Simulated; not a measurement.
**Cd2Hg3Se5: properties of a relaxed candidate**

The task, for Cd2Hg3Se5: compute bands, density of states and charges and see how the gap depends on the functional.

Method: DFT PBE, scalar-relativistic, plane waves, PAW, unless a step names another level.

## 1. The system as given

The structure is tetragonal, space group I-4m2 (No. 119). Conventional cell: a = 4.411 Å, b = 4.411 Å, c = 31.145 Å, α = 90.00°, β = 90.00°, γ = 90.00°. Cd (site symmetry 2mm) has 4 Se at 2.69 Å as nearest neighbours. Hg (site symmetry 2mm) has 4 Se at 2.71 Å as nearest neighbours. Hg (site symmetry -4m2) has 4 Se at 2.71 Å as nearest neighbours. Around Se (site symmetry 2mm) lie 2 Cd at 2.69 Å and 2 Hg at 2.71 Å. Se (site symmetry -4m2) is surrounded by 4 Cd at 2.69 Å. Around Se (site symmetry 2mm) lie 4 Hg at 2.71 Å.

Coordinates:

```xyz
10
Lattice="-2.2053 2.2053 15.5727 2.2053 -2.2053 15.5727 2.2053 2.2053 -15.5727" Properties=species:S:1:pos:R:3 pbc="T T T"
Cd    0.0000    0.0000    6.2509
Cd    0.0000    0.0000   24.8944
Hg    0.0000    0.0000   18.7166
Hg    0.0000    0.0000   12.4287
Hg    0.0000    0.0000    0.0000
Se    2.2053    0.0000    4.7182
Se    0.0000    2.2053    7.7863
Se    2.2053    0.0000   10.8545
Se    0.0000    2.2053   14.0007
Se    0.0000    2.2053    1.5719
```

It is the end of an earlier relaxation with the same method, from a generated guess; it is a trial structure. At a tolerance of 0.05 Å it has space group I-4m2 (No. 119); it has 30.29 Å³/atom, an uncorrected energy of -0.38 eV/atom over the elements.

## 2. Static run: bands, density of states and charges

The input, input.yaml:

```yaml
crystal:
  lattice:
    - [-2.2052828911, 2.2052828911, 15.5726511324]
    - [2.2052828911, -2.2052828911, 15.5726511324]
    - [2.2052828911, 2.2052828911, -15.5726511324]
  atoms:
    - { symbol: Cd, position: [0.2007026205, 0.2007026205, 0.0] }
    - { symbol: Cd, position: [0.7992973795, 0.7992973795, 0.0] }
    - { symbol: Hg, position: [0.6009455109, 0.6009455109, 0.0] }
    - { symbol: Hg, position: [0.3990544891, 0.3990544891, 0.0] }
    - { symbol: Hg, position: [0.0, 0.0, 0.0] }
    - { symbol: Se, position: [0.1514885627, 0.6514885627, 0.5] }
    - { symbol: Se, position: [0.75, 0.25, 0.5] }
    - { symbol: Se, position: [0.3485114373, 0.8485114373, 0.5] }
    - { symbol: Se, position: [0.9495296644, 0.4495296644, 0.5] }
    - { symbol: Se, position: [0.5504703356, 0.0504703356, 0.5] }
basis:
  ecutwfc: 420
kpoints:
  mp_grid: { grid: [12, 12, 12] }
  band_path:
    path:
      - [[0.0, 0.0, 0.0], [0.0, 0.0, 0.5], [0.25, 0.25, 0.25], [0.0, 0.5, 0.0], [0.0, 0.0, 0.0], [0.5, 0.5, -0.5], [0.25501353, 0.74498647, -0.25501353]]
      - [[-0.25501353, 0.25501353, 0.25501353], [0.0, 0.0, 0.0]]
      - [[0.0, 0.0, 0.5], [-0.01002706, 0.01002706, 0.5]]
      - [[0.5, 0.5, -0.01002706], [0.5, 0.5, -0.5]]
    npoints: 14
hamiltonian:
  xc: pbe
scf:
  occupations: { method: gaussian, width: 0.1 }
  n_extra_bands: 25
output:
  forces: true
  stress: true
  eigenvalues: true
  populations: true
  dos: { projected: true, de: 0.02, nscf_kmesh: { grid: [15, 15, 15] } }
  bader: true
  write_density: true
  write_potential: true
  elf: true
  volumetric_format: npy
```

Launch:

```
> dft run input.yaml --threads 4 --pin off --max-ram 8192MiB --backend cpu --events-out ev --progress --plain --runs-dir out
```

The log of the run:

```text
Warning: RAYON_NUM_THREADS=4 ignored (pool sized by the plan → 4); use --threads N
basis.fft_grid_basis auto: the FFT boxes are laid along the combinations [[1, -1, 0], [0, 1, 0], [1, 0, 1]] of the cell's own vectors, 6.237, 15.882 and 4.411 Å long. The dense box has 45×108×30 points. Along the cell's own vectors, as sized, it would have 108×108×108, 8.64 times as many. Of the 8 symmetry operations that the crystal satisfies within crystal.symmetry.tolerance (time reversal apart; of a slab, those that keep its plane) the dense box along the cell's own vectors carries 8, and the one as laid loses 7 of those. basis.fft_grid_basis: typed keeps the cell's own vectors: state it where this run's energies or levels are differenced outside the engine with another run's, or held beside a run that keeps those vectors. Those combinations have planes normal to reciprocal vector 3, as the cell's own vectors have. Each planar average written beside output.write_density, output.write_potential has a row for each plane of the box: 30. The volumetric files lie along those combinations, not along the cell's own vectors: a cube or XSF file states them, and fields.json those of NumPy files.
scf.n_extra_bands = 25 over 90 filled bands (N_el = 180.0): the run solves 115 bands
Engine: dft, x86_64-unknown-linux-gnu
Pseudopotentials: kind: paw
Pseudopotential: Cd, paw, valence charge 20, recommended cutoff 420 eV (normal), Cd.paw
Pseudopotential: Hg, paw, valence charge 20, recommended cutoff 420 eV (normal), Hg.paw
Pseudopotential: Se, paw, valence charge 16, recommended cutoff 420 eV (normal), Se.paw
Functional definition: PBE
  parameter kappa = 0.804
  parameter beta = 0.06672455060314922
  exchange = pbe_x(kappa = kappa, mu = beta*pi^2/3)
  correlation = pbe_c(beta = beta)
Crystal: 10 atoms, lattice volume = 302.936 Å³
Basis set: ecut = 420 eV, 6005 PW (Γ), FFT grids on a1−a2, a2, a1+a3, exchange–correlation on 90×216×60 points (8 copies of the dense FFT grid, shifted against one another)
Bands: 115, of which v1, the nominal top of the filled ones, is band 90 counted from 1 (89 counted from 0)
Symmetry: 8 space group operations
Space group: I-4m2 (ITA 119), of the structure as read, at distance tolerance 6.7e-5 Å
k-points: 163 of 1728 (time reversal used)
Non-local potential: Cd, projectors of the file, l = 0: 3, l = 1: 2, l = 2: 2, l = 3: 1
Non-local potential: Hg, projectors of the file, l = 0: 3, l = 1: 2, l = 2: 2, l = 3: 1
Non-local potential: Se, projectors of the file, l = 0: 2, l = 1: 2, l = 2: 3, l = 3: 1
PAW form: soft (Blöchl's): semilocal exchange-correlation on the pseudo side does not see the compensation charge
PAW one-centre angular grid: Cd, 590 points (default); XC on 64 Gauss nodes
PAW one-centre angular grid: Hg, 590 points (default); XC on 64 Gauss nodes
PAW one-centre angular grid: Se, 590 points (default); XC on 64 Gauss nodes
Initial density: superposition of atomic densities (neutral atoms: chi_scale 0, normalization atom), corrected by the library's trained network
Initial wavefunctions: pseudopotential atomic-orbital guess
Functional: x = pbe(κ = 0.804, μ = 0.2195149727645171), c = pbe(β = 0.06672455060314922)
SCF iter   1: F=—  HF=-85298.448113 eV  |F-HF|=—  |Δ(HF+E_count)|=         —  Δρ=1.22e-3  dr2=8.87e-3  ethr=1.77e-3  ⟨swp⟩=5.0  Hψ=63415  notcnv=0  defer=1388
preconditioner: auto → Resta (q_TF=auto, 2.502 Å⁻¹)  ε∞=3.8  [insulator: Δε(μ)=0.141 eV  Ē_g=12.073 eV  σ=0.100 eV  W_gap=0.66  n_scr=80 (ndim 8)  ℏωp=20.2 eV  f_vac=0.219  D(μ)=0.11/eV (n_scr^D=0)  ε∞_Penn≈3.8]
SCF iter   2: F=—  HF=-85298.450526 eV  |F-HF|=—  |Δ(HF+E_count)|=   2.41e-3  Δρ=6.42e-4  dr2=2.26e-3  ethr=4.93e-6  ⟨swp⟩=2.0  Hψ=28947  notcnv=0  defer=1705
SCF iter   3: F=—  HF=-85298.450891 eV  |F-HF|=—  |Δ(HF+E_count)|=   3.64e-4  Δρ=2.22e-4  dr2=2.47e-4  ethr=1.25e-6  ⟨swp⟩=2.0  Hψ=22989  notcnv=0  defer=1705
SCF iter   4: F=—  HF=-85298.451046 eV  |F-HF|=—  |Δ(HF+E_count)|=   1.55e-4  Δρ=1.16e-4  dr2=6.69e-5  ethr=1.37e-7  ⟨swp⟩=2.0  Hψ=25183  notcnv=0  defer=1705
SCF iter   5: F=—  HF=-85298.451140 eV  |F-HF|=—  |Δ(HF+E_count)|=   9.40e-5  Δρ=4.87e-5  dr2=2.73e-5  ethr=3.72e-8  ⟨swp⟩=2.0  Hψ=22952  notcnv=0  defer=1705
SCF iter   6: F=—  HF=-85298.451156 eV  |F-HF|=—  |Δ(HF+E_count)|=   1.62e-5  Δρ=2.18e-5  dr2=1.43e-6  ethr=1.52e-8  ⟨swp⟩=2.0  Hψ=23863  notcnv=0  defer=1705
SCF iter   7: F=—  HF=-85298.451157 eV  |F-HF|=—  |Δ(HF+E_count)|=   8.74e-7  Δρ=6.52e-6  dr2=1.21e-7  ethr=7.95e-10  ⟨swp⟩=2.0  Hψ=23810  notcnv=0  defer=1705
SCF iter   8: F=-85298.451157 eV  HF=-85298.451157 eV  |F-HF|=9.56e-9  |Δ(HF+E_count)|=   3.12e-7  Δρ=2.30e-6  dr2=1.58e-8  ethr=5.56e-11  ⟨swp⟩=15.4  Hψ=143949  notcnv=0
SCF 1 converged in 8 iterations: F = -85298.451157 eV  dr2 = 1.58e-8
NSCF: frozen V_eff on 130 k-points
NSCF: frozen V_eff on 288 k-points
SCF converged after 8 iterations
Free energy (F): -85298.451157 eV
Harris-Foulkes:  -85298.451157 eV  (|F-HF|=9.56e-9)
Internal energy: -85298.450589 eV  (E = F + TS)
E sigma→0 (E₀):  -85298.450873 eV
Entropy (-TS):   -0.000568 eV (-0.057 meV/atom)
Fermi energy:    7.299837 eV
--- Per-component energies (eV) ---
  E_band       = -4552.230925
  E_kinetic    = 3406.090096
  E_local      = -30959.649581  (includes V_loc(G=0)·N_el)
  E_nonlocal   = -2690.830923
  E_hartree    = 14358.776842
  E_xc         = -1531.397203
  E_vxc        = -1715.068774  (∫ρ·V_xc dr)
  E_paw        = -47557.634824  (= ΣΔE_a)
  E_vpaw       = -1310.333668  (= ΣTr[D̂ρ^β])
  E_aug_tail   = -0.000192  (compensation charges beyond the density's cutoff)
  E_ewald      = -20323.804803
  E_smearing   = -0.000568  (= −TS)
  E_closure    = -0.000000  (closes the sum)
  Σ components = -85298.451157   (vs F -85298.451157, Δ=0.00e0)
--- Forces (eV/Å), atoms counted from 1 ---
  atom   1  Cd    -0.00000000     0.00000000    -0.00064843
  atom   2  Cd    -0.00000000     0.00000000     0.00064843
  atom   3  Hg    -0.00000000     0.00000000    -0.00013636
  atom   4  Hg    -0.00000000    -0.00000000     0.00013636
  atom   5  Hg    -0.00000000    -0.00000000     0.00000000
  atom   6  Se     0.00000000    -0.00000000    -0.00152029
  atom   7  Se     0.00000000    -0.00000000    -0.00000000
  atom   8  Se     0.00000000     0.00000000     0.00152029
  atom   9  Se     0.00000000    -0.00000000    -0.00017491
  atom  10  Se     0.00000000    -0.00000000     0.00017491
  max |Σ_I F_I| component: 1.28e-16 eV/Å
--- Stress (GPa, compression-positive) ---
       -0.003331      -0.000000       0.000000
       -0.000000      -0.003331      -0.000000
        0.000000      -0.000000       0.007212
  P = ⅓ Tr σ = 0.0002 GPa (0.002 kbar)
--- Band table (eV; the first three rows and the last of 163) ---
  k-point 0: bands = ["-106.8310", "-106.8253", "-106.8253", "-94.5902", "-94.5902", "-55.6600", "-55.6599", "-55.6583", "-55.6583", "-55.6564", "-55.6564", "-55.2989", "-55.2989", "-55.2987", "-55.2955", "-55.2955", "-55.2947", "-55.2947", "-55.2910", "-55.2910", "-39.9309", "-39.9309", "-39.9304", "-39.9304", "-39.9300", "-39.9299", "-39.9286", "-39.9286", "-39.9276", "-39.9276", "-39.7766", "-39.7766", "-39.7753", "-39.7753", "-39.7605", "-39.7605", "-39.7492", "-39.7492", "-39.7460", "-39.7460", "-39.6212", "-39.6190", "-39.6190", "-39.6184", "-39.6158", "-5.5118", "-5.3321", "-5.2765", "-5.0652", "-5.0022", "-0.7659", "-0.7659", "-0.7275", "-0.6567", "-0.6567", "-0.5973", "-0.5528", "-0.4874", "-0.4615", "-0.4150", "0.6574", "0.6941", "0.6941", "0.7591", "0.8369", "0.8369", "0.9864", "0.9864", "1.0574", "1.0712", "1.2282", "1.2632", "1.2969", "1.3250", "1.3294", "2.9425", "3.3613", "4.7432", "4.8798", "5.4050", "5.4050", "5.5413", "5.5413", "6.3707", "6.3707", "6.5040", "6.5040", "6.7714", "7.1828", "7.2111", "7.2111", "9.1219", "9.3264", "10.1179", "10.3919", "10.4720", "10.6131", "11.4826", "11.5383", "12.9054", "12.9058", "12.9058", "13.9706", "13.9706", "13.9740", "13.9740", "15.1681", "15.3282", "15.5043", "15.5166", "15.9802", "16.1256", "16.1256", "16.1591", "16.1591"]
  k-point 1: bands = ["-106.8310", "-106.8253", "-106.8253", "-94.5902", "-94.5902", "-55.6600", "-55.6599", "-55.6583", "-55.6583", "-55.6564", "-55.6564", "-55.2990", "-55.2990", "-55.2987", "-55.2955", "-55.2955", "-55.2947", "-55.2947", "-55.2910", "-55.2910", "-39.9309", "-39.9309", "-39.9304", "-39.9304", "-39.9300", "-39.9299", "-39.9286", "-39.9286", "-39.9276", "-39.9276", "-39.7766", "-39.7766", "-39.7753", "-39.7753", "-39.7605", "-39.7605", "-39.7492", "-39.7492", "-39.7460", "-39.7460", "-39.6212", "-39.6190", "-39.6190", "-39.6184", "-39.6157", "-5.4805", "-5.3105", "-5.2559", "-5.0618", "-4.9987", "-0.7619", "-0.7522", "-0.7172", "-0.6682", "-0.6426", "-0.5852", "-0.5422", "-0.4908", "-0.4679", "-0.3907", "0.6822", "0.7000", "0.7128", "0.7800", "0.8402", "0.8444", "0.9604", "1.0062", "1.0887", "1.0966", "1.2332", "1.2607", "1.2891", "1.3128", "1.3743", "2.8834", "3.3101", "4.5162", "4.6265", "5.2943", "5.3508", "5.4608", "5.5441", "5.9892", "6.2070", "6.3197", "6.6291", "6.6404", "7.0346", "7.0533", "7.9269", "9.1304", "9.3721", "10.2452", "10.6481", "10.7049", "10.9379", "11.7600", "11.8172", "12.5087", "13.1134", "13.1164", "13.7105", "13.7203", "13.8758", "13.8783", "14.6688", "14.7102", "15.8831", "15.8882", "16.0903", "16.1626", "16.1875", "16.1934", "16.5749"]
  k-point 2: bands = ["-106.8310", "-106.8253", "-106.8253", "-94.5902", "-94.5902", "-55.6600", "-55.6599", "-55.6583", "-55.6583", "-55.6564", "-55.6564", "-55.2990", "-55.2990", "-55.2987", "-55.2955", "-55.2955", "-55.2947", "-55.2947", "-55.2910", "-55.2910", "-39.9309", "-39.9309", "-39.9305", "-39.9304", "-39.9300", "-39.9299", "-39.9286", "-39.9286", "-39.9276", "-39.9276", "-39.7766", "-39.7766", "-39.7753", "-39.7753", "-39.7605", "-39.7605", "-39.7492", "-39.7492", "-39.7460", "-39.7460", "-39.6212", "-39.6191", "-39.6191", "-39.6184", "-39.6157", "-5.3945", "-5.2518", "-5.1996", "-5.0524", "-4.9892", "-0.7430", "-0.7119", "-0.7012", "-0.6820", "-0.5957", "-0.5552", "-0.5209", "-0.5032", "-0.4855", "-0.3313", "0.7241", "0.7464", "0.7616", "0.8230", "0.8522", "0.8841", "0.9307", "1.0864", "1.1506", "1.1520", "1.2243", "1.2647", "1.2714", "1.2830", "1.4748", "2.7443", "3.1705", "4.0665", "4.1279", "5.0465", "5.0753", "5.1583", "5.4686", "5.6027", "5.8217", "5.9083", "6.6091", "6.6606", "6.7305", "6.7905", "8.7740", "9.2657", "9.6138", "10.4903", "11.0312", "11.5411", "11.7866", "11.7892", "12.3952", "12.4742", "13.3645", "13.3820", "13.6286", "13.6435", "13.6735", "13.6843", "13.7117", "13.7231", "15.7298", "15.8123", "15.8247", "16.2153", "16.2572", "16.4863", "16.5023"]
  k-point 162: bands = ["-106.8310", "-106.8253", "-106.8253", "-94.5902", "-94.5902", "-55.6600", "-55.6599", "-55.6583", "-55.6583", "-55.6564", "-55.6564", "-55.2989", "-55.2989", "-55.2987", "-55.2955", "-55.2955", "-55.2947", "-55.2947", "-55.2910", "-55.2910", "-39.9309", "-39.9309", "-39.9304", "-39.9304", "-39.9300", "-39.9299", "-39.9286", "-39.9286", "-39.9276", "-39.9276", "-39.7766", "-39.7766", "-39.7753", "-39.7753", "-39.7605", "-39.7605", "-39.7492", "-39.7492", "-39.7460", "-39.7460", "-39.6212", "-39.6190", "-39.6190", "-39.6184", "-39.6158", "-5.5002", "-5.3888", "-5.1630", "-5.1563", "-4.9793", "-0.7658", "-0.7658", "-0.7274", "-0.6567", "-0.6567", "-0.5973", "-0.5530", "-0.4874", "-0.4614", "-0.4152", "0.6600", "0.6947", "0.6947", "0.7527", "0.8354", "0.8354", "0.9872", "0.9872", "1.0306", "1.0935", "1.2279", "1.2632", "1.2969", "1.3250", "1.3530", "2.7833", "3.7879", "4.0722", "5.3110", "5.3110", "5.5418", "5.8767", "5.8767", "5.9027", "5.9027", "6.1335", "6.8505", "6.8505", "7.0893", "7.0893", "7.9608", "8.3082", "9.9033", "9.9929", "10.3612", "10.4386", "10.8543", "10.9050", "12.3078", "12.4154", "13.1916", "13.1916", "13.2136", "13.2136", "14.9122", "14.9663", "15.0118", "15.0118", "15.0220", "15.0220", "15.6623", "16.5994", "16.7604", "16.7858", "16.7858"]
--- Löwdin populations: 10 sites ---
  site symbol       q [e]
     0     Cd     18.7931
     1     Cd     18.7931
     2     Hg     18.9713
     3     Hg     18.9713
     4     Hg     18.9720
     5     Se     16.9252
     6     Se     17.0159
     7     Se     16.9252
     8     Se     16.8283
     9     Se     16.8283
  spilling = 0.005424 (of n_electrons = 180.000000)
--- Bader charges: 10 sites ---
  site symbol  charge [e]  shift [e]
     0     Cd      0.7187     0.0020
     1     Cd      0.7187     0.0020
     2     Hg      0.3734     0.0004
     3     Hg      0.3735     0.0004
     4     Hg      0.3713     0.0004
     5     Se     -0.5474     0.0012
     6     Se     -0.7167     0.0020
     7     Se     -0.5474     0.0012
     8     Se     -0.3720     0.0004
     9     Se     -0.3720     0.0004
  estimated error of the sums over rays = 3.0e-4 e
```

It took 8.3 min on 4 threads of AMD EPYC 7R43 (Zen 3), shared host; peak memory 6.2 GiB.

By site:

```csv
atom,Löwdin electrons,Bader charge (e),Bader volume (Å³)
Cd1,18.79,+0.72,24.1
Cd2,18.79,+0.72,24.1
Hg3,18.97,+0.37,29.2
Hg4,18.97,+0.37,29.2
Hg5,18.97,+0.37,29.2
Se6,16.93,-0.55,33.8
Se7,17.02,-0.72,35.6
Se8,16.93,-0.55,33.8
Se9,16.83,-0.37,31.9
Se10,16.83,-0.37,31.9
```

The Löwdin counts miss 0.98 of the 180 electrons, which the atomic orbitals do not span, so they are no charges.

From bands.tsv, the levels nearest the Fermi level at the path's corners, in eV from the Fermi level:

```
point  band 87  band 88  band 89  band 90  band 91  band 92  band 93  band 94
    Γ    -0.80    -0.53    -0.12    -0.09    -0.09     1.82     2.03     2.82
    X    -2.01    -2.01    -1.96    -1.95     2.77     2.99     3.08     3.08
    P    -1.99    -1.99    -1.98    -1.96     2.78     2.95     3.11     3.18
    N    -0.87    -0.80    -0.78    -0.78     1.34     1.67     1.94     2.73
    Γ    -0.80    -0.53    -0.12    -0.09    -0.09     1.82     2.03     2.82
    M    -0.45    -0.45    -0.21    -0.21     0.66     1.01     2.60     2.69
    S    -1.01    -0.81    -0.78    -0.76     1.41     1.59     1.98     2.62
   S0    -1.01    -0.81    -0.78    -0.76     1.41     1.59     1.98     2.62
    Γ    -0.80    -0.53    -0.12    -0.09    -0.09     1.82     2.03     2.82
    X    -2.01    -2.01    -1.96    -1.95     2.77     2.99     3.08     3.08
    R    -2.01    -2.01    -1.96    -1.95     2.77     2.98     3.08     3.09
    G    -2.01    -2.01    -1.96    -1.95     2.77     2.98     3.08     3.09
    M    -0.45    -0.45    -0.21    -0.21     0.66     1.01     2.60     2.69
```

Counts of states by energy window (eV from the Fermi level), total and by projection:

```csv
from,to,total,Cd 4d,Hg 6s,Hg 5d,Se 4p
-8,-7,16.32,15.71,0.02,0.09,0.31
-7,-6,24.27,0.08,0.21,22.29,1.56
-6,-5,5.73,0.02,0.09,5.34,0.13
-5,-4,5.59,0.04,1.67,0.44,2.79
-4,-3,3.30,0.06,0.38,0.27,1.72
-3,-2,5.39,0.09,0.19,0.25,4.40
-2,-1,11.21,0.17,0.10,0.58,9.77
-1,0,4.51,0.06,0.02,0.34,3.93
0,1,0.20,0.00,0.06,0.01,0.10
1,2,2.01,0.00,0.77,0.02,0.80
2,3,4.80,0.00,1.60,0.02,1.90
3,4,4.14,0.00,0.22,0.01,0.95
4,5,3.95,0.00,0.05,0.01,0.27
5,6,6.18,0.00,0.05,0.01,0.25
```

A further 104 or so states lie below the table's range.

The maps below are laid out on this run's own conventional cell (a, b, c = 4.411, 4.411, 31.145 Å).

Density in a lattice plane of the grid's cell (edges 4.41 and 31.15 Å, at 0.000 of the third edge), which holds Cd and Hg and Se.

Values in e/Å³, 12 rows by 6 columns:
```
 0.01  0.04  0.23  0.50  0.23  0.04
 0.46  0.16  0.03  0.01  0.03  0.16
 0.08  0.17  1.67 43.31  1.67  0.17
 0.03  0.02  0.01  0.01  0.01  0.02
 7.09  1.37  0.35  0.50  0.35  1.38
 0.01  0.02  0.06  0.09  0.06  0.02
 7.09  1.37  0.09  0.03  0.09  1.37
 0.03  0.10  0.80  8.33  0.80  0.10
 0.07  0.05  0.01  0.01  0.01  0.05
 0.46  0.28  0.92  8.33  0.92  0.28
 0.01  0.01  0.02  0.03  0.02  0.01
17.36  3.51  0.17  0.09  0.17  3.51
```
Columns run along the first of these edges and rows up along the second, over one cell in 6 and 12 even steps from the bottom left corner. Atoms in the plane (fractional): Cd at (0.00, 0.20), Cd at (0.00, 0.80), Hg at (0.00, 0.60), Hg at (0.00, 0.40), Hg at (0.00, 0.00), Se at (0.50, 0.15), Se at (0.50, 0.75), Se at (0.50, 0.35), Se at (0.50, 0.95), Se at (0.50, 0.55).

ELF in the same plane.

Values, 12 rows by 6 columns:
```
0.01 0.17 0.64 0.75 0.64 0.17
0.21 0.17 0.07 0.01 0.07 0.17
0.12 0.47 0.76 0.09 0.76 0.47
0.05 0.03 0.01 0.01 0.01 0.03
0.53 0.34 0.53 0.75 0.53 0.34
0.00 0.02 0.20 0.35 0.20 0.02
0.53 0.42 0.19 0.05 0.19 0.42
0.05 0.38 0.75 0.53 0.75 0.38
0.12 0.09 0.02 0.01 0.02 0.09
0.22 0.24 0.82 0.53 0.82 0.24
0.01 0.01 0.02 0.05 0.02 0.01
0.78 0.47 0.22 0.35 0.22 0.47
```
Columns run along the first of these edges and rows up along the second, over one cell in 6 and 12 even steps from the bottom left corner. Atoms in the plane (fractional): Cd at (0.00, 0.20), Cd at (0.00, 0.80), Hg at (0.00, 0.60), Hg at (0.00, 0.40), Hg at (0.00, 0.00), Se at (0.50, 0.15), Se at (0.50, 0.75), Se at (0.50, 0.35), Se at (0.50, 0.95), Se at (0.50, 0.55).

Both are smooth fields of the valence electrons: close to the nuclei they are not physical.

Outside the cores ELF peaks at 0.83 in the shell around Se, 0.9 Å from Se.

[end of part 1 of 2]
